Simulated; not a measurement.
# VCl2O: magnetic order and moments

This session on VCl2O sets out to see how the held total moment moves the results.

Method: DFT PBE, scalar-relativistic, plane waves, PAW.

1 further run of the same task is left out (set aside as unsound or not needed).

## Step 1: The starting structure

The structure is orthorhombic, space group Immm (No. 71). Conventional cell: a = 3.518 Å, b = 3.642 Å, c = 13.089 Å, α = 90.00°, β = 90.00°, γ = 90.00°. Around V (site symmetry mmm) lie 2 O at 1.82 Å and 4 Cl at 2.42 Å. Around Cl (site symmetry mm2) lie 2 V at 2.42 Å. Around O (site symmetry mmm) lie 2 V at 1.82 Å.

As a file:

```cif
data_structure
_symmetry_space_group_name_H-M 'P 1'
_symmetry_Int_Tables_number 1
_cell_length_a 7.0172
_cell_length_b 7.0172
_cell_length_c 7.0172
_cell_angle_alpha 150.967
_cell_angle_beta 149.917
_cell_angle_gamma 42.299
_cell_volume 83.85
loop_
_atom_site_label
_atom_site_type_symbol
_atom_site_fract_x
_atom_site_fract_y
_atom_site_fract_z
_atom_site_occupancy
V1 V 0.50000 0.00000 0.50000 1
Cl1 Cl 0.62718 0.62718 0.00000 1
Cl2 Cl 0.37282 0.37282 0.00000 1
O1 O 0.00000 0.00000 0.00000 1
```

Source of the structure: the Materials Project (structure only). It is taken as it stands there.

## Step 2: The base run, which the others are set against

Contents of input.yaml:

```yaml
crystal:
  lattice:
    - [-1.758944, 1.82108, 6.544549]
    - [1.758944, -1.82108, 6.544549]
    - [1.758944, 1.82108, -6.544549]
  atoms:
    - { symbol: V, position: [0.5, 0.0, 0.5], spin: 0.88 }
    - { symbol: Cl, position: [0.627182, 0.627182, 0.0] }
    - { symbol: Cl, position: [0.372818, 0.372818, 0.0] }
    - { symbol: O, position: [0.0, 0.0, 0.0], spin: -0.12 }
basis:
  ecutwfc: 420
kpoints:
  mp_grid: { grid: [16, 16, 16] }
hamiltonian:
  xc: pbe
scf:
  occupations: { method: gaussian, width: 0.1 }
output:
  forces: true
  stress: true
  eigenvalues: true
  populations: true
  write_density: true
  write_potential: true
  elf: true
  volumetric_format: npy
magnetization:
  spin_polarized: true
```

It was run beforehand and gave: -1410.6866 eV/atom at zero smearing, pressure -2.15 GPa, largest force 0.231 eV/Å, no gap on the mesh, site moments V +0.80, O -0.10 μB, in 13 SCF cycles and 7 min.

## Step 3: Held total moment set to 0 μB

Contents of input.yaml:

```yaml
crystal:
  lattice:
    - [-1.758944, 1.82108, 6.544549]
    - [1.758944, -1.82108, 6.544549]
    - [1.758944, 1.82108, -6.544549]
  atoms:
    - { symbol: V, position: [0.5, 0.0, 0.5] }
    - { symbol: Cl, position: [0.627182, 0.627182, 0.0] }
    - { symbol: Cl, position: [0.372818, 0.372818, 0.0] }
    - { symbol: O, position: [0.0, 0.0, 0.0] }
basis:
  ecutwfc: 420
kpoints:
  mp_grid: { grid: [16, 16, 16] }
hamiltonian:
  xc: pbe
scf:
  occupations: { method: gaussian, width: 0.1 }
  lower_state_search: "off"
output:
  forces: true
  stress: true
  eigenvalues: true
magnetization:
  spin_polarized: true
  initial_magnetization: 0.0
  spin_locking: { lock_magnetization: hard }
```

Started as:

```sh
$ dft run input.yaml --threads 1 --pin off --max-ram 2560MiB --backend cpu --events-out ev --progress --plain --runs-dir out
```

The log of the run, cut to the lines that bear on the results:

```text
Warning: output.stress: scf.convergence.dr2_threshold = 1e-7 eV (the SCF's general default) is looser than the 4e-10 eV advised for a printed stress (1e-10 eV for each atom of the cell: 4). What an SCF threshold leaves in a stress goes as its square root, and in the free energy as the [...]
Warning: RAYON_NUM_THREADS=1 ignored (pool sized by the plan → 1); use --threads N
[...]
Pseudopotentials: kind: paw
Pseudopotential: V, paw, valence charge 13, recommended cutoff 420 eV (normal), V.paw
Pseudopotential: Cl, paw, valence charge 7, recommended cutoff 420 eV (normal), Cl.paw
Pseudopotential: O, paw, valence charge 6, recommended cutoff 420 eV (normal), O.paw
Functional definition: PBE
[...]
Crystal: 4 atoms, lattice volume = 83.853 Å³
Basis set: ecut = 420 eV, 1639 PW (Γ), FFT grids on a1+a3, a2+a3, a3, exchange–correlation on 50×48×96 points (8 copies of the dense FFT grid, shifted against one another)
Bands: 21, of which v1, the nominal top of the filled ones, is band 17 counted from 1 (16 counted from 0)
Symmetry: 8 space group operations
Space group: Immm (ITA 71), of the structure as read, at distance tolerance 4.4e-5 Å
k-points: 621 of 4096
[...]
SCF iter   1: F=—  HF=-5648.516604 eV  |F-HF|=—  |Δ(HF+E_count)|=         —  Δρ=1.35e-1 (↑1.35e-1 ↓1.35e-1)  dr2=1.15e2  dr2_m=0.00e0  M=0.000 μB ∫|m|=0.000 μB  β_m=0.30  ethr=3.10e-3  ⟨swp⟩=5.9  Hψ=60570  notcnv=0
[...]
spin=Collinear: Kerker preconditioning applied to the charge; magnetization (m = ρ↑ − ρ↓) channel mixes plain (no charge-response kernel on spin).
[...]
SCF iter  13: F=-5642.506619 eV  HF=-5642.506619 eV  |F-HF|=1.17e-8  |Δ(HF+E_count)|=   8.25e-8  Δρ=3.42e-6 (↑3.42e-6 ↓3.42e-6)  dr2=3.94e-8  dr2_m=0.00e0  M=0.000 μB ∫|m|=0.000 μB  ethr=3.03e-10  ⟨swp⟩=5.0  Hψ=55469  notcnv=0
[...]
SCF converged after 13 iterations
Stability checked in part: among states of this total moment the steps that led to this state did not find it unstable. No probe was made; neither looks for a lower state of another moment (fixed_total_moment; see scf.lower_state_search)
Magnetization: 0.0000 μB (16.5000 up, 16.5000 down)
Absolute magnetization: 0.0000 μB (∫|ρ↑−ρ↓|)
Spin contamination: 0.0000 ħ² per cell (⟨S²⟩ above its minimum at these occupations)
Per-site moments (μB) at R_I (Å): [(0.0, 0.7511955), (0.0, 0.9989913980171943), (0.0, 0.9989913980171944), (0.0, 0.7511955)]
Free energy (F): -5642.506619 eV
[...]
E sigma→0 (E₀):  -5642.499127 eV
Entropy (-TS):   -0.014983 eV (-3.746 meV/atom)
Fermi energy:    4.093722 (↑ 4.093722, ↓ 4.093722) eV
[...]
--- Forces (eV/Å), atoms counted from 1 ---
  atom   1  V     -0.00000000     0.00000000    -0.00000000
  atom   2  Cl    -0.00000000     0.00000000    -0.11634187
  atom   3  Cl     0.00000000     0.00000000     0.11634187
  atom   4  O     -0.00000000     0.00000000     0.00000000
[...]
--- Stress (GPa, compression-positive) ---
       -5.470316       0.000000       0.000000
        0.000000      -4.485840      -0.000000
        0.000000      -0.000000      -0.486410
  P = ⅓ Tr σ = -3.4809 GPa (-34.809 kbar)
--- Band table (eV; the first three rows and the last of 1242) ---
  k-point 0 ↑: bands = ["-61.4531", "-35.4039", "-35.2439", "-35.1119", "-14.5355", "-11.3212", "-10.9318", "-1.0931", "0.0835", "0.3518", "0.6617", "0.7852", "1.5510", "2.0525", "2.2966", "2.4283", "3.6494", "3.8442", "4.4897", "5.7563", "5.9446"]
[...]
```

Run time: 2.3 min. Hardware: 1 thread of Arm Neoverse N1, shared host; peak memory 1.4 GiB.

Read-out: -1410.6248 eV/atom at zero smearing, pressure -3.48 GPa, largest force 0.116 eV/Å and no gap on the mesh. The log warns that no starting moments were given.

## Step 4: Held total moment: 0.38 μB

input.yaml: that of step 3 with these lines changed.

```diff
@@ -25,3 +25,3 @@
   spin_polarized: true
-  initial_magnetization: 0.0
+  initial_magnetization: 0.38
   spin_locking: { lock_magnetization: hard }
```

Started as:

```sh
$ dft run input.yaml --threads 1 --pin off --max-ram 2560MiB --backend cpu --events-out ev --progress --plain --runs-dir out
```

The log of the run, cut to the lines that bear on the results:

```text
Warning: output.stress: scf.convergence.dr2_threshold = 1e-7 eV (the SCF's general default) is looser than the 4e-10 eV advised for a printed stress (1e-10 eV for each atom of the cell: 4). What an SCF threshold leaves in a stress goes as its square root, and in the free energy as the [...]
Warning: RAYON_NUM_THREADS=1 ignored (pool sized by the plan → 1); use --threads N
[...]
[... 5 set-up lines as earlier in the session ...]
[...]
Crystal: 4 atoms, lattice volume = 83.853 Å³
Basis set: ecut = 420 eV, 1639 PW (Γ), FFT grids on a1+a3, a2+a3, a3, exchange–correlation on 50×48×96 points (8 copies of the dense FFT grid, shifted against one another)
Bands: 21, of which v1, the nominal top of the filled ones, is band 17 counted from 1 (16 counted from 0)
[...]
Spin contamination: 0.2602 ħ² per cell (⟨S²⟩ above its minimum at these occupations)
Per-site moments (μB) at R_I (Å): [(0.27050551956099456, 0.7511955), (0.0013917327658021592, 0.9989913980171943), (0.00139173276580227, 0.9989913980171944), (-0.017529811933596928, 0.7511955)]
Free energy (F): -5642.559673 eV
[...]
E sigma→0 (E₀):  -5642.547492 eV
Entropy (-TS):   -0.024362 eV (-6.090 meV/atom)
Fermi energy:    4.035387 (↑ 3.756545, ↓ 4.314228) eV
[...]
--- Forces (eV/Å), atoms counted from 1 ---
  atom   1  V     -0.00000000     0.00000000     0.00000000
  atom   2  Cl    -0.00000000     0.00000000    -0.18095211
  atom   3  Cl     0.00000000     0.00000000     0.18095211
  atom   4  O     -0.00000000     0.00000000    -0.00000000
[...]
--- Stress (GPa, compression-positive) ---
       -3.063491       0.000000       0.000000
        0.000000      -4.216607      -0.000000
        0.000000      -0.000000      -0.895950
  P = ⅓ Tr σ = -2.7253 GPa (-27.253 kbar)
--- Band table (eV; the first three rows and the last of 1242) ---
  k-point 0 ↑: bands = ["-61.5727", "-35.4068", "-35.3974", "-35.3205", "-14.5036", "-11.3105", "-10.9201", "-1.1314", "0.0813", "0.3915", "0.6778", "0.7995", "1.5709", "2.0700", "2.3174", "2.4591", "3.1435", "3.9297", "4.5013", "5.7716", "5.8358"]
[...]
```

Wall time 5 min (1 thread of Arm Neoverse N1, shared host); peak memory 1.5 GiB.

Result: -1410.6369 eV/atom at zero smearing, pressure -2.73 GPa, largest force 0.181 eV/Å and no gap on the mesh. Site moments in spheres: V +0.27 μB; cell moment 0.38 μB.

## Step 5: Held total moment: 0.75 μB

input.yaml: that of step 4 with these lines changed.

```diff
@@ -25,3 +25,3 @@
   spin_polarized: true
-  initial_magnetization: 0.38
+  initial_magnetization: 0.75
   spin_locking: { lock_magnetization: hard }
```

Started as:

```sh
$ dft run input.yaml --threads 1 --pin off --max-ram 2560MiB --backend cpu --events-out ev --progress --plain --runs-dir out
```

The log of the run, cut to the lines that bear on the results:

```text
Warning: output.stress: scf.convergence.dr2_threshold = 1e-7 eV (the SCF's general default) is looser than the 4e-10 eV advised for a printed stress (1e-10 eV for each atom of the cell: 4). What an SCF threshold leaves in a stress goes as its square root, and in the free energy as the [...]
Warning: RAYON_NUM_THREADS=1 ignored (pool sized by the plan → 1); use --threads N
[...]
[... 5 set-up lines as earlier in the session ...]
[...]
Crystal: 4 atoms, lattice volume = 83.853 Å³
Basis set: ecut = 420 eV, 1639 PW (Γ), FFT grids on a1+a3, a2+a3, a3, exchange–correlation on 50×48×96 points (8 copies of the dense FFT grid, shifted against one another)
Bands: 21, of which v1, the nominal top of the filled ones, is band 17 counted from 1 (16 counted from 0)
[...]
Spin contamination: 0.1185 ħ² per cell (⟨S²⟩ above its minimum at these occupations)
Per-site moments (μB) at R_I (Å): [(0.5770867317210837, 0.7511955), (-0.003844039639388406, 0.9989913980171943), (-0.0038440396393884016, 0.9989913980171944), (-0.062038348019165815, 0.7511955)]
Free energy (F): -5642.675847 eV
[...]
E sigma→0 (E₀):  -5642.667895 eV
Entropy (-TS):   -0.015905 eV (-3.976 meV/atom)
Fermi energy:    3.979532 (↑ 3.665270, ↓ 4.293793) eV
[...]
--- Forces (eV/Å), atoms counted from 1 ---
  atom   1  V     -0.00000000     0.00000000    -0.00000000
  atom   2  Cl    -0.00000000     0.00000000    -0.23193537
  atom   3  Cl     0.00000000     0.00000000     0.23193537
  atom   4  O     -0.00000000     0.00000000     0.00000000
[...]
--- Stress (GPa, compression-positive) ---
       -1.942237       0.000000       0.000000
        0.000000      -4.048638      -0.000000
        0.000000      -0.000000      -1.207291
  P = ⅓ Tr σ = -2.3994 GPa (-23.994 kbar)
--- Band table (eV; the first three rows and the last of 1242) ---
  k-point 0 ↑: bands = ["-61.7337", "-35.5766", "-35.5216", "-35.5068", "-14.5236", "-11.2939", "-10.9019", "-1.1356", "0.0949", "0.3468", "0.6836", "0.7995", "1.5348", "2.0899", "2.3316", "2.4517", "3.0013", "3.7084", "4.3312", "5.7054", "5.7769"]
[...]
```

Run time: 4.1 min. Hardware: 1 thread of Arm Neoverse N1, shared host; peak memory 1.5 GiB.

Read-out: -1410.6670 eV/atom at zero smearing, pressure -2.40 GPa, largest force 0.232 eV/Å and no gap on the mesh. Site moments in spheres: V +0.58, O -0.06 μB; cell moment 0.75 μB.

(Part 1 of 2 ends here.)
